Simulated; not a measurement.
# Ti: substituted relatives

Aim: put other elements on the sites of Ti (Ti → Sc; Ti → Sn), relax each crystal within the symmetry of the start, and see how size, gap and stability follow.

Method: DFT PBEsol, scalar-relativistic, plane waves, PAW.

1 further run of the same task is left out (set aside as unsound or not needed).

### 1 The system as given

It takes space group P6/mmm (No. 191, hexagonal). Conventional cell: a = 4.515 Å, b = 4.515 Å, c = 2.799 Å, α = 90.00°, β = 90.00°, γ = 120.00°. Around Ti (site symmetry 6/mmm) lie 14 Ti at 2.80 to 2.96 Å. Around Ti (site symmetry -6m2) lie 11 Ti at 2.61 to 2.96 Å.

Coordinates:

```cif
data_structure
_symmetry_space_group_name_H-M 'P 1'
_symmetry_Int_Tables_number 1
_cell_length_a 4.5153
_cell_length_b 4.5153
_cell_length_c 2.7988
_cell_angle_alpha 90.000
_cell_angle_beta 90.000
_cell_angle_gamma 120.000
_cell_volume 49.42
loop_
_atom_site_label
_atom_site_type_symbol
_atom_site_fract_x
_atom_site_fract_y
_atom_site_fract_z
_atom_site_occupancy
Ti1 Ti 0.00000 0.00000 0.00000 1
Ti2 Ti 0.33333 0.66667 0.50000 1
Ti3 Ti 0.66667 0.33333 0.50000 1
```

It goes back to an entry of the Materials Project, which need not be the stable form.

It is the result of an earlier relaxation at this level (volume 16.47 Å³/atom; gap on the mesh: none (metal)).

### 2 The substitution Ti → Sc

The start of Sc: fractional positions of relaxed Ti, cell scaled by 1.043, a guess from tabulated radii.

### 3 Probe: one point at the start (Sc)

input.yaml

```yaml
crystal:
  lattice:
    - [4.709512565, 0.0, 0.0]
    - [-2.3547562825, 4.0785575207, 0.0]
    - [0.0, 0.0, 2.9191820915]
  atoms:
    - { symbol: Sc, position: [0.0, 0.0, 0.0] }
    - { symbol: Sc, position: [0.3333333333, 0.6666666667, 0.5] }
    - { symbol: Sc, position: [0.6666666667, 0.3333333333, 0.5] }
basis:
  ecutwfc: 420
kpoints:
  mp_grid: { grid: [6, 6, 6] }
hamiltonian:
  xc: pbesol
scf:
  occupations: { method: gaussian, width: 0.1 }
output:
  forces: true
  stress: true
  eigenvalues: true
```

Command:

```bash
$ dft run input.yaml --threads 1 --pin off --max-ram 2560MiB --backend cpu --events-out ev --progress --plain --runs-dir out
```

Log (excerpt; [...] marks lines left out):

```text
Warning: RAYON_NUM_THREADS=1 ignored (pool sized by the plan → 1); use --threads N
[...]
Pseudopotentials: kind: paw
Pseudopotential: Sc, paw, valence charge 11, recommended cutoff 420 eV (normal), Sc.paw
Functional definition: PBEsol
[...]
Crystal: 3 atoms, lattice volume = 56.072 Å³
Basis set: ecut = 420 eV, 1095 PW (Γ), exchange–correlation on 64×64×40 points (8 copies of the dense FFT grid, shifted against one another)
Bands: 21, of which v1, the nominal top of the filled ones, is band 17 counted from 1 (16 counted from 0)
Symmetry: 24 space group operations
Space group: P6/mmm (ITA 191), of the structure as read, at distance tolerance 3.8e-5 Å
k-points: 28 of 216
[...]
SCF iter   6: F=-6333.249323 eV  HF=-6333.249323 eV  |F-HF|=1.17e-9  |Δ(HF+E_count)|=   7.78e-8  Δρ=2.93e-6  dr2=2.31e-9  ethr=3.03e-10  ⟨swp⟩=4.0  Hψ=1762  notcnv=0
[...]
SCF converged after 6 iterations
Free energy (F): -6333.249323 eV
[...]
E sigma→0 (E₀):  -6333.233596 eV
Entropy (-TS):   -0.031455 eV (-10.485 meV/atom)
Fermi energy:    12.657113 eV
[...]
--- Forces (eV/Å), atoms counted from 1 ---
  atom   1  Sc     0.00000000    -0.00000000     0.00000000
  atom   2  Sc    -0.00000000     0.00000000     0.00000000
  atom   3  Sc     0.00000000    -0.00000000     0.00000000
[...]
--- Stress (GPa, compression-positive) ---
       17.688286      -0.000000       0.000000
        0.000000      17.688286       0.000000
        0.000000       0.000000      18.250718
  P = ⅓ Tr σ = 17.8758 GPa (178.758 kbar)
--- Band table (eV; the first three rows and the last of 28) ---
[... band rows left out ...]
[...]
```

Run time: 2.1 s. Hardware: 1 thread of Oxide Virtual Turin-like (Zen 5), shared host; peak memory 0.37 GiB.

The probe gives pressure 17.9 GPa, largest force 0.00 eV/Å, gap on this mesh none (metal). Stress or forces are large, so a loose relaxation on a coarse mesh comes first.

### 4 A loose first relaxation (Sc)

Edit input.yaml of step 3 so:

```diff
@@ -21 +21,6 @@
   eigenvalues: true
+relax:
+  adjacent_minimum: "off"
+  f_tol: 0.05
+  max_steps: 60
+  cell: { stress_tol: 0.5 }
```

Command:

```bash
$ dft run input.yaml --threads 1 --pin off --max-ram 2560MiB --backend cpu --events-out ev --progress --plain --runs-dir out
```

Log:

```text
Warning: RAYON_NUM_THREADS=1 ignored (pool sized by the plan → 1); use --threads N
Engine: dft, x86_64-unknown-linux-gnu
[... 3 set-up lines as earlier in the session ...]
  exchange = pbesol_x
  correlation = pbesol_c
Crystal: 3 atoms, lattice volume = 56.072 Å³
Basis set: ecut = 420 eV, 1095 PW (Γ), exchange–correlation on 64×64×40 points (8 copies of the dense FFT grid, shifted against one another)
Bands: 21, of which v1, the nominal top of the filled ones, is band 17 counted from 1 (16 counted from 0)
[... 2 set-up lines as earlier in the session ...]
k-points: 28 of 216
Non-local potential: Sc, projectors of the file, l = 0: 3, l = 1: 2, l = 2: 3, l = 3: 1
PAW form: soft (Blöchl's): semilocal exchange-correlation on the pseudo side does not see the compensation charge
PAW frozen core: Sc, regenerated for the run's functional, and the local potential with it (the file was generated under x = pbe(κ = 0.804, μ = 0.2195149727645171), c = pbe(β = 0.06672455060314922))
PAW one-centre angular grid: Sc, 590 points (default); XC on 64 Gauss nodes
Initial density: superposition of atomic densities (neutral atoms: chi_scale 0, normalization atom), corrected by the library's trained network
Initial wavefunctions: pseudopotential atomic-orbital guess
Functional: x = pbesol(κ = 0.804, μ = 0.12345679012345678), c = pbesol(β = 0.046)
SCF iter   1: F=—  HF=-6333.250811 eV  |F-HF|=—  |Δ(HF+E_count)|=         —  Δρ=5.16e-3  dr2=1.14e-2  ethr=1.77e-3  ⟨swp⟩=4.0  Hψ=2092  notcnv=0
preconditioner: auto → none  [metal: Δε(μ)=0.015 eV  Ē_g=2.625 eV  σ=0.100 eV  W_gap=0.09  n_scr=8 (ndim 8)  ℏωp=14.9 eV  f_vac=0.000  D(μ)=6.41/eV (n_scr^D=70)  sad-step TF]
SCF iter   2: F=—  HF=-6333.249427 eV  |F-HF|=—  |Δ(HF+E_count)|=   1.38e-3  Δρ=2.84e-3  dr2=3.75e-3  ethr=3.44e-5  ⟨swp⟩=1.1  Hψ=838  notcnv=0
SCF iter   3: F=—  HF=-6333.249379 eV  |F-HF|=—  |Δ(HF+E_count)|=   4.84e-5  Δρ=3.25e-4  dr2=3.38e-5  ethr=1.13e-5  ⟨swp⟩=2.0  Hψ=733  notcnv=0
SCF iter   4: F=—  HF=-6333.249324 eV  |F-HF|=—  |Δ(HF+E_count)|=   5.48e-5  Δρ=6.37e-5  dr2=4.45e-6  ethr=1.02e-7  ⟨swp⟩=2.0  Hψ=1022  notcnv=0
SCF iter   5: F=—  HF=-6333.249323 eV  |F-HF|=—  |Δ(HF+E_count)|=   4.53e-7  Δρ=1.75e-5  dr2=4.42e-7  ethr=1.35e-8  ⟨swp⟩=2.1  Hψ=728  notcnv=0
SCF iter   6: F=-6333.249323 eV  HF=-6333.249323 eV  |F-HF|=1.17e-9  |Δ(HF+E_count)|=   7.78e-8  Δρ=2.93e-6  dr2=2.31e-9  ethr=3.03e-10  ⟨swp⟩=4.0  Hψ=1762  notcnv=0
SCF 1 converged in 6 iterations: F = -6333.249323 eV  dr2 = 2.31e-9
relax step   1: F+E_penalty+E_count = -6333.24932328 eV  Δ(F+E_penalty+E_count) = +0.000e0 eV  max|allowed force component| = 1.110e-16 eV/Å  Δτ_max = 0.0000 Å  P = +17.876 GPa  Ω = 56.072 Å³  (6 SCF iters, dr2 threshold 1.00e-7 eV, accepted)
Crystal: 3 atoms, lattice volume = 63.884 Å³
Basis set: ecut = 420 eV, 1229 PW (Γ), exchange–correlation on 64×64×40 points (8 copies of the dense FFT grid, shifted against one another)
Initial density: handed on by an earlier stage of this run
Initial wavefunctions: those handed on with the density
iter 1 solved again at ethr=1.25e-5 eV; its pass at ethr=3.10e-3 eV (dr2=4.11e-3 eV) is discarded
SCF iter   1: F=—  HF=-6333.817704 eV  |F-HF|=—  |Δ(HF+E_count)|=         —  Δρ=2.08e-3  dr2=4.03e-3  ethr=1.25e-5  ⟨swp⟩=1.1  Hψ=3504  notcnv=0
preconditioner: auto → none  [metal: Δε(μ)=0.013 eV  Ē_g=2.438 eV  σ=0.100 eV  W_gap=0.07  n_scr=8 (ndim 8)  ℏωp=13.9 eV  f_vac=0.000  D(μ)=6.26/eV (n_scr^D=70)]
SCF iter   2: F=—  HF=-6333.819351 eV  |F-HF|=—  |Δ(HF+E_count)|=   1.65e-3  Δρ=9.38e-4  dr2=4.33e-4  ethr=1.22e-5  ⟨swp⟩=2.0  Hψ=713  notcnv=0
SCF iter   3: F=—  HF=-6333.819940 eV  |F-HF|=—  |Δ(HF+E_count)|=   5.89e-4  Δρ=3.96e-4  dr2=8.62e-5  ethr=1.31e-6  ⟨swp⟩=2.0  Hψ=707  notcnv=0
SCF iter   4: F=—  HF=-6333.820155 eV  |F-HF|=—  |Δ(HF+E_count)|=   2.15e-4  Δρ=3.65e-5  dr2=1.25e-6  ethr=2.61e-7  ⟨swp⟩=2.0  Hψ=724  notcnv=0
iter 5 did not close the SCF: its close was put off for the readings that it lacked (scf_convergence_deferred on its scf_iter line)
SCF iter   5: F=-6333.820155 eV  HF=-6333.820155 eV  |F-HF|=2.29e-8  |Δ(HF+E_count)|=   1.90e-7  Δρ=7.62e-6  dr2=3.84e-8  ethr=3.79e-9  ⟨swp⟩=2.3  Hψ=858  notcnv=0
SCF iter   6: F=-6333.820155 eV  HF=-6333.820155 eV  |F-HF|=1.17e-10  |Δ(HF+E_count)|=   1.17e-8  Δρ=1.26e-6  dr2=5.92e-10  ethr=1.16e-10  ⟨swp⟩=1.4  Hψ=1874  notcnv=0
SCF 2 converged in 6 iterations: F = -6333.820155 eV  dr2 = 5.92e-10
relax step   2: F+E_penalty+E_count = -6333.82015500 eV  Δ(F+E_penalty+E_count) = -5.708e-1 eV  max|allowed force component| = 7.401e-17 eV/Å  Δτ_max = 0.0000 Å  P = +6.379 GPa  Ω = 63.884 Å³  energy of the carried Pulay correction = -8.624e-4 eV  (6 SCF iters, dr2 threshold 3.00e-7 eV, accepted)
Crystal: 3 atoms, lattice volume = 69.281 Å³
Basis set: ecut = 420 eV, 1349 PW (Γ), exchange–correlation on 64×64×40 points (8 copies of the dense FFT grid, shifted against one another)
iter 1 solved again at ethr=2.92e-6 eV; its pass at ethr=3.10e-3 eV (dr2=9.63e-4 eV) is discarded
SCF iter   1: F=—  HF=-6333.939842 eV  |F-HF|=—  |Δ(HF+E_count)|=         —  Δρ=1.12e-3  dr2=9.43e-4  ethr=2.92e-6  ⟨swp⟩=1.9  Hψ=3900  notcnv=0
preconditioner: auto → none  [metal: Δε(μ)=0.009 eV  Ē_g=2.335 eV  σ=0.100 eV  W_gap=0.05  n_scr=8 (ndim 8)  ℏωp=13.4 eV  f_vac=0.000  D(μ)=5.75/eV (n_scr^D=68)]
SCF iter   2: F=—  HF=-6333.940293 eV  |F-HF|=—  |Δ(HF+E_count)|=   4.50e-4  Δρ=5.53e-4  dr2=1.43e-4  ethr=2.86e-6  ⟨swp⟩=2.0  Hψ=700  notcnv=0
SCF iter   3: F=—  HF=-6333.940783 eV  |F-HF|=—  |Δ(HF+E_count)|=   4.90e-4  Δρ=2.13e-4  dr2=3.94e-5  ethr=4.33e-7  ⟨swp⟩=2.0  Hψ=715  notcnv=0
SCF iter   4: F=—  HF=-6333.940806 eV  |F-HF|=—  |Δ(HF+E_count)|=   2.37e-5  Δρ=2.51e-5  dr2=6.95e-7  ethr=1.19e-7  ⟨swp⟩=2.0  Hψ=716  notcnv=0
iter 5 did not close the SCF: its close was put off for the readings that it lacked (scf_convergence_deferred on its scf_iter line)
SCF iter   5: F=-6333.940806 eV  HF=-6333.940806 eV  |F-HF|=8.01e-9  |Δ(HF+E_count)|=   1.25e-7  Δρ=4.40e-6  dr2=1.54e-8  ethr=2.11e-9  ⟨swp⟩=2.2  Hψ=815  notcnv=0
SCF iter   6: F=-6333.940806 eV  HF=-6333.940806 eV  |F-HF|=7.91e-11  |Δ(HF+E_count)|=   4.58e-9  Δρ=6.90e-7  dr2=2.15e-10  ethr=4.67e-11  ⟨swp⟩=1.5  Hψ=1676  notcnv=0
SCF 3 converged in 6 iterations: F = -6333.940806 eV  dr2 = 2.15e-10
relax step   3: F+E_penalty+E_count = -6333.94080633 eV  Δ(F+E_penalty+E_count) = -1.207e-1 eV  max|allowed force component| = 9.252e-18 eV/Å  Δτ_max = 0.0000 Å  P = +0.933 GPa  Ω = 69.281 Å³  energy of the carried Pulay correction = -1.362e-3 eV  (6 SCF iters, dr2 threshold 3.00e-7 eV, accepted)
Crystal: 3 atoms, lattice volume = 70.290 Å³
Basis set: ecut = 420 eV, 1361 PW (Γ), exchange–correlation on 64×64×40 points (8 copies of the dense FFT grid, shifted against one another)
iter 1 solved again at ethr=1.01e-7 eV; its pass at ethr=3.10e-3 eV (dr2=3.34e-5 eV) is discarded
SCF iter   1: F=—  HF=-6333.943510 eV  |F-HF|=—  |Δ(HF+E_count)|=         —  Δρ=2.07e-4  dr2=3.07e-5  ethr=1.01e-7  ⟨swp⟩=2.0  Hψ=3686  notcnv=0
preconditioner: auto → none  [metal: Δε(μ)=0.008 eV  Ē_g=2.318 eV  σ=0.100 eV  W_gap=0.04  n_scr=8 (ndim 8)  ℏωp=13.3 eV  f_vac=0.000  D(μ)=5.77/eV (n_scr^D=68)]
SCF iter   2: F=—  HF=-6333.943879 eV  |F-HF|=—  |Δ(HF+E_count)|=   3.68e-4  Δρ=9.07e-5  dr2=2.98e-6  ethr=9.30e-8  ⟨swp⟩=2.0  Hψ=689  notcnv=0
SCF iter   3: F=—  HF=-6333.943883 eV  |F-HF|=—  |Δ(HF+E_count)|=   4.61e-6  Δρ=2.55e-5  dr2=7.80e-7  ethr=9.02e-9  ⟨swp⟩=2.1  Hψ=748  notcnv=0
iter 4 did not close the SCF: its close was put off for the readings that it lacked (scf_convergence_deferred on its scf_iter line)
SCF iter   4: F=-6333.943883 eV  HF=-6333.943883 eV  |F-HF|=1.12e-7  |Δ(HF+E_count)|=   2.04e-7  Δρ=8.33e-6  dr2=1.44e-7  ethr=2.36e-9  ⟨swp⟩=2.0  Hψ=726  notcnv=0
iter 5 did not close the SCF: its close was put off for the readings that it lacked (scf_convergence_deferred on its scf_iter line)
SCF iter   5: F=-6333.943883 eV  HF=-6333.943883 eV  |F-HF|=6.88e-10  |Δ(HF+E_count)|=   1.51e-8  Δρ=1.44e-6  dr2=1.70e-9  ethr=4.35e-10  ⟨swp⟩=1.9  Hψ=692  notcnv=0
SCF iter   6: F=-6333.943883 eV  HF=-6333.943883 eV  |F-HF|=7.28e-12  |Δ(HF+E_count)|=  8.00e-11  Δρ=1.74e-7  dr2=1.27e-11  ethr=5.14e-12  ⟨swp⟩=1.1  Hψ=1426  notcnv=0
SCF 4 converged in 6 iterations: F = -6333.943883 eV  dr2 = 1.27e-11
relax step   4: F+E_penalty+E_count = -6333.94388334 eV  Δ(F+E_penalty+E_count) = -3.077e-3 eV  max|allowed force component| = 5.551e-17 eV/Å  Δτ_max = 0.0000 Å  P = +0.083 GPa  Ω = 70.290 Å³  energy of the carried Pulay correction = -1.448e-3 eV  (6 SCF iters, dr2 threshold 3.00e-7 eV, accepted)
Basis set: ecut = 420 eV, 1361 PW (Γ), exchange–correlation on 72×72×48 points (8 copies of the dense FFT grid, shifted against one another)
Initial wavefunctions: pseudopotential atomic-orbital guess (no wavefunctions were taken with the density)
iter 1 solved again at ethr=8.97e-9 eV; its pass at ethr=3.10e-3 eV (dr2=2.96e-6 eV) is discarded
SCF iter   1: F=—  HF=-6333.945145 eV  |F-HF|=—  |Δ(HF+E_count)|=         —  Δρ=1.45e-4  dr2=1.40e-6  ethr=8.97e-9  ⟨swp⟩=3.0  Hψ=3711  notcnv=0
preconditioner: auto → none  [metal: Δε(μ)=0.008 eV  Ē_g=2.318 eV  σ=0.100 eV  W_gap=0.04  n_scr=8 (ndim 8)  ℏωp=13.3 eV  f_vac=0.000  D(μ)=5.76/eV (n_scr^D=68)]
SCF iter   2: F=—  HF=-6333.945158 eV  |F-HF|=—  |Δ(HF+E_count)|=   1.34e-5  Δρ=7.22e-5  dr2=3.40e-7  ethr=4.23e-9  ⟨swp⟩=1.0  Hψ=588  notcnv=0
iter 3 did not close the SCF: its close was put off for the readings that it lacked (scf_convergence_deferred on its scf_iter line)
SCF iter   3: F=-6333.945158 eV  HF=-6333.945158 eV  |F-HF|=4.04e-10  |Δ(HF+E_count)|=   8.19e-9  Δρ=1.69e-6  dr2=1.02e-9  ethr=1.03e-9  ⟨swp⟩=1.6  Hψ=738  notcnv=0
iter 4 did not close the SCF: its close was put off for the readings that it lacked (scf_convergence_deferred on its scf_iter line)
SCF iter   4: F=-6333.945158 eV  HF=-6333.945158 eV  |F-HF|=1.11e-10  |Δ(HF+E_count)|=  3.60e-10  Δρ=3.96e-7  dr2=1.57e-10  ethr=3.10e-12  ⟨swp⟩=2.1  Hψ=1017  notcnv=0
iter 5 did not close the SCF: its close was put off for the readings that it lacked (scf_convergence_deferred on its scf_iter line)
SCF iter   5: F=-6333.945158 eV  HF=-6333.945158 eV  |F-HF|=1.46e-11  |Δ(HF+E_count)|=  3.64e-12  Δρ=1.32e-7  dr2=1.95e-11  ethr=1.00e-12  ⟨swp⟩=1.9  Hψ=687  notcnv=0
SCF iter   6: F=-6333.945158 eV  HF=-6333.945158 eV  |F-HF|=0.00e0  |Δ(HF+E_count)|=    0.00e0  Δρ=4.44e-8  dr2=6.39e-13  ethr=1.00e-12  ⟨swp⟩=1.0  Hψ=1288  notcnv=0
SCF 5 converged in 6 iterations: F = -6333.945158 eV  dr2 = 6.39e-13
relax step   5: F+E_penalty+E_count = -6333.94515833 eV  Δ(F+E_penalty+E_count) = -1.275e-3 eV  max|allowed force component| = 3.701e-17 eV/Å  Δτ_max = 0.0000 Å  P = +0.110 GPa  Ω = 70.290 Å³  stress off target by 1.31e-1 GPa  SCF on the basis re-selected at this cell (its energy is not comparable with the rows above)  (6 SCF iters)
basis re-selected at this cell: Δ(F+E_penalty+E_count) = -1.275e-3 eV, ΔP = +0.027 GPa vs the last step (what re-selecting the basis moved, of the pressure what is left beyond the Pulay correction that the steps carried, after the strain that the cell walked since its last selection, with what the two solves' SCF thresholds leave and, on support functions, any second-order correction that the steps lacked; it is no measure of the basis error at this ecutwfc). The dense FFT grid was sized anew with the basis: this SCF ran on 36×36×24 points, the steps before it on 32×32×20, so part of this shift can come from that change (see relax.cell in the input reference). This SCF's stress stands 1.31e-1 GPa from its target on what of the cell is left free (relax.cell.stress_tol is 5.00e-1 GPa) and its largest allowed force component is 3.70e-17 eV/Å (relax.f_tol is 5.00e-2 eV/Å): within both
SCF converged after 6 iterations
Free energy (F): -6333.945158 eV
Harris-Foulkes:  -6333.945158 eV  (|F-HF|=0.00e0)
Internal energy: -6333.916349 eV  (E = F + TS)
E sigma→0 (E₀):  -6333.930754 eV
Entropy (-TS):   -0.028809 eV (-9.603 meV/atom)
Fermi energy:    9.698948 eV
--- Per-component energies (eV) ---
  E_band       = -485.086045
  E_kinetic    = 782.538378
  E_local      = -2476.761675  (includes V_loc(G=0)·N_el)
  E_nonlocal   = 253.975678
  E_hartree    = 844.375408
  E_xc         = -309.621114
  E_vxc        = -385.121201  (∫ρ·V_xc dr)
  E_paw        = -2796.540966  (= ΣΔE_a)
  E_vpaw       = -348.468043  (= ΣTr[D̂ρ^β])
  E_aug_tail   = 0.000030  (compensation charges beyond the density's cutoff)
  E_ewald      = -2632.269164
  E_core_change = 0.387075  (= ΣΔE_core)
  E_smearing   = -0.028809  (= −TS)
  E_closure    = -0.000000  (closes the sum)
  Σ components = -6333.945158   (vs F -6333.945158, Δ=0.00e0)
--- Forces (eV/Å), atoms counted from 1 ---
  atom   1  Sc     0.00000000     0.00000000     0.00000000
  atom   2  Sc     0.00000000     0.00000000     0.00000000
  atom   3  Sc    -0.00000000    -0.00000000    -0.00000000
  max |Σ_I F_I| component: 3.16e-30 eV/Å
--- Stress (GPa, compression-positive) ---
        0.131399       0.000000      -0.000000
        0.000000       0.131399      -0.000000
       -0.000000      -0.000000       0.066101
  P = ⅓ Tr σ = 0.1096 GPa (1.096 kbar)
--- Band table (eV; the first three rows and the last of 28) ---
  k-point 0: bands = ["-39.3896", "-39.3006", "-39.2569", "-18.2689", "-18.2689", "-18.1213", "-18.1213", "-17.9910", "-17.8757", "-17.8324", "-17.8089", "-17.8089", "4.5339", "8.8507", "9.6788", "9.6788", "9.6933", "9.6933", "10.4199", "11.3880", "11.8248"]
  k-point 1: bands = ["-39.3792", "-39.2975", "-39.2505", "-18.2601", "-18.2601", "-18.1012", "-18.1012", "-18.0555", "-17.9380", "-17.9056", "-17.8160", "-17.8160", "5.0172", "9.1309", "9.4495", "9.4495", "9.5372", "9.5372", "11.0755", "11.5738", "11.5738"]
  k-point 2: bands = ["-39.3570", "-39.2926", "-39.2377", "-18.2425", "-18.2425", "-18.1823", "-18.0608", "-18.0562", "-18.0562", "-18.0499", "-17.8350", "-17.8350", "6.3148", "8.9842", "8.9842", "9.2162", "9.2636", "9.2636", "11.5044", "11.5044", "11.6291"]
  k-point 27: bands = ["-39.2912", "-39.2883", "-39.2883", "-18.3537", "-18.2240", "-18.2240", "-18.0511", "-18.0430", "-18.0430", "-17.9888", "-17.9888", "-17.7949", "8.0973", "9.0429", "9.0429", "9.2105", "9.2105", "9.3955", "11.0687", "11.0687", "11.3045"]
--- Relaxed structure (4 steps of the walk, 4 accepted, 1 SCFs on fresh bases) ---
  F+E_penalty+E_count = -6333.94515833 eV   max|allowed force component| = 3.701e-17 eV/Å   (the final SCF, on the basis selected at the relaxed cell)
  cell:  # Å, volume = 70.2896 Å³
    - [5.043882224775363, 1.5798309121437147e-34, 0.0]
    - [-2.5219411123876814, 4.368130140352236, 0.0]
    - [0.0, 0.0, 3.1902920930092415]
  atoms:
    - { symbol: Sc, position: [1.720176704376397e-34, 7.935727892057702e-35, 0.0] }
    - { symbol: Sc, position: [0.3333333333333333, 0.6666666666666666, 0.5000000000000001] }
    - { symbol: Sc, position: [0.6666666666666666, 0.3333333333333333, 0.5000000000000001] }
```

Wall time 10 s (1 thread of Oxide Virtual Turin-like (Zen 5), shared host); peak memory 0.4 GiB.

Relaxation path:

| step | energy from step 1 (eV/cell) | largest force component (eV/Å) | pressure (GPa) | volume (Å³) |
| --- | --- | --- | --- | --- |
| 1 | 0.0000 | 0.0000 | 17.88 | 56.07 |
| 2 | -0.5708 | 0.0000 | 6.38 | 63.88 |
| 3 | -0.6915 | 0.0000 | 0.93 | 69.28 |
| 4 | -0.6946 | 0.0000 | 0.08 | 70.29 |
| 5 | -0.6958 | 0.0000 | 0.11 | 70.29 |

Step 1 is the start. Step 5 repeats the geometry before it on a plane-wave basis chosen anew for that cell, so its energy need not be comparable with the rows above.

|  | before | after | change |
| --- | --- | --- | --- |
| a (Å) | 4.710 | 5.044 | +7.1 % |
| b (Å) | 4.710 | 5.044 | +7.1 % |
| c (Å) | 2.919 | 3.190 | +9.3 % |
| volume (Å³/atom) | 18.69 | 23.43 | +25.4 % |
| shortest distance (Å) | 2.719 | 2.912 | +7.1 % |
| space group (0.01 Å) | P6/mmm | P6/mmm | same |

The run keeps the 24 symmetry operations of the start, so it could not have lowered the symmetry.

### 5 Relaxing cell and atoms (Sc)

input.yaml

```yaml
crystal:
  lattice:
    - [5.0438822248, 0.0, 0.0]
    - [-2.5219411124, 4.3681301404, 0.0]
    - [0.0, 0.0, 3.190292093]
  atoms:
    - { symbol: Sc, position: [0.0, 0.0, 0.0] }
    - { symbol: Sc, position: [0.3333333333, 0.6666666667, 0.5] }
    - { symbol: Sc, position: [0.6666666667, 0.3333333333, 0.5] }
basis:
  ecutwfc: 420
kpoints:
  mp_grid: { grid: [12, 12, 14] }
hamiltonian:
  xc: pbesol
scf:
  occupations: { method: gaussian, width: 0.1 }
output:
  forces: true
  stress: true
  eigenvalues: true
relax:
  adjacent_minimum: "off"
  f_tol: 0.01
  max_steps: 60
  cell: { stress_tol: 0.1 }
```

Command:

```bash
$ dft run input.yaml --threads 1 --pin off --max-ram 2560MiB --backend cpu --events-out ev --progress --plain --runs-dir out
```

Log (excerpt; [...] marks lines left out):

```text
Warning: RAYON_NUM_THREADS=1 ignored (pool sized by the plan → 1); use --threads N
[...]
[... 3 set-up lines as earlier in the session ...]
[...]
Crystal: 3 atoms, lattice volume = 70.290 Å³
Basis set: ecut = 420 eV, 1361 PW (Γ), exchange–correlation on 72×72×48 points (8 copies of the dense FFT grid, shifted against one another)
[...]
  cell:  # Å, volume = 70.4187 Å³
    - [5.044477123170325, 0.0, 4.903812627095457e-35]
    - [-2.5222385615851626, 4.368645337474945, 9.455547348231294e-36]
    - [4.342375879026179e-35, 2.4813576451578164e-35, 3.195397176017634]
  atoms:
    - { symbol: Sc, position: [5.467345102840691e-36, 2.4494716178954977e-36, 2.0961267985515987e-37] }
    - { symbol: Sc, position: [0.3333333333333333, 0.6666666666666666, 0.5000000000000001] }
    - { symbol: Sc, position: [0.6666666666666666, 0.3333333333333333, 0.5000000000000001] }
```

Wall time 29 s (1 thread of Oxide Virtual Turin-like (Zen 5), shared host); peak memory 0.52 GiB.

Step by step:

```
step  energy from step 1 (eV/cell)  largest force component (eV/Å)  pressure (GPa)  volume (Å³)
   1                        0.0000                          0.0000            0.07        70.29
   2                        0.0000                          0.0000           -0.03        70.42
   3                        0.0000                          0.0000           -0.03        70.42
```

Step 1 is the start. Step 3 repeats the geometry before it on a plane-wave basis chosen anew for that cell, so its energy need not be comparable with the rows above.

|  | before | after | change |
| --- | --- | --- | --- |
| a (Å) | 5.044 | 5.044 | 0.0 % |
| b (Å) | 5.044 | 5.044 | 0.0 % |
| c (Å) | 3.190 | 3.195 | +0.2 % |
| volume (Å³/atom) | 23.43 | 23.47 | +0.2 % |
| shortest distance (Å) | 2.912 | 2.912 | 0.0 % |
| space group (0.01 Å) | P6/mmm | P6/mmm | same |

The run keeps the 24 symmetry operations of the start, so it could not have lowered the symmetry.

(Part 1 of 3 ends here.)
